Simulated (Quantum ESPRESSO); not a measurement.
Write the native input for Quantum ESPRESSO 7.5 that does the following.

```yaml
Task: single point
Functional: PBEsol
Potentials_or_basis: GBRV 1.5 PBEsol
Cutoff: 612 eV
Density_cutoff: 4898 eV
k_mesh: 10 × 10 × 10
Occupations: fermi-dirac, width 0.05 eV
Spin: no spin polarisation
Mixing_beta: 0.5
Most_SCF_iterations: 120
SCF_threshold: 4e-10 Ry
```

The system is BIr.

```
Ir B
1.0
     3.04211    0.00000    0.00000
    -1.52105    2.63454    0.00000
     0.00000    0.00000    2.70297
Ir B
1 1
Direct
  0.66667 0.33333 0.00000
  0.00000 0.00000 0.50000
```

The cell comes from a database or a generator and needn't be the stable form of this composition.

The input as run:

pw.in

```
&CONTROL
  calculation = 'scf'
  prefix = 'pwscf'
  outdir = './tmp'
  pseudo_dir = './pseudo'
  tprnfor = .true.
  tstress = .true.
  disk_io = 'low'
/
&SYSTEM
  ibrav = 0
  celldm(1) = 8
  nat = 2
  ntyp = 2
  ecutwfc = 45
  ecutrho = 360
  nbnd = 15
  occupations = 'smearing'
  smearing = 'fd'
  degauss = 0.00367493
/
&ELECTRONS
  conv_thr = 4d-10
  electron_maxstep = 120
  mixing_beta = 0.5
/
ATOMIC_SPECIES
Ir   192.2170 ir_pbesol_v1.2.uspp.F.UPF
B     10.8100 b_pbesol_v1.4.uspp.F.UPF
CELL_PARAMETERS alat
  0.7185938888999   0.0000000000000   0.0000000000000
 -0.3592969444500   0.6223205627809   0.0000000000000
  0.0000000000000   0.0000000000000   0.6384846735434
ATOMIC_POSITIONS crystal
Ir     0.6666666667    0.3333333333    0.0000000000
B      0.0000000000    0.0000000000    0.5000000000
K_POINTS automatic
10 10 10 0 0 0
```

pp_density.in

```
&INPUTPP
  prefix = 'pwscf'
  outdir = './tmp'
  filplot = 'density.dat'
  plot_num = 0
/
&PLOT
  nfile = 1
  filepp(1) = 'density.dat'
  iflag = 3
  output_format = 6
  fileout = 'density.cube'
/
```

pp_potential.in

```
&INPUTPP
  prefix = 'pwscf'
  outdir = './tmp'
  filplot = 'potential.dat'
  plot_num = 11
/
&PLOT
  nfile = 1
  filepp(1) = 'potential.dat'
  iflag = 3
  output_format = 6
  fileout = 'potential.cube'
/
```

Potentials or basis: GBRV 1.5 PBEsol.

The run is started by

```console
$ OMP_NUM_THREADS=1 mpirun -n 2 pw.x -nk 2 -in pw.in > pw.out
$ OMP_NUM_THREADS=1 mpirun -n 1 pp.x -in pp_density.in > pp_density.out
$ OMP_NUM_THREADS=1 mpirun -n 1 pp.x -in pp_potential.in > pp_potential.out
```

Results of the run:

The pressure is -5.4 GPa and the band gap on the k mesh is none (metal or under the smearing width).

It took 7.5 s on 2 MPI ranks on AMD EPYC 9R45 96-Core Processor (Zen 5), with other jobs on the host, peak memory 0.2 GiB a rank.
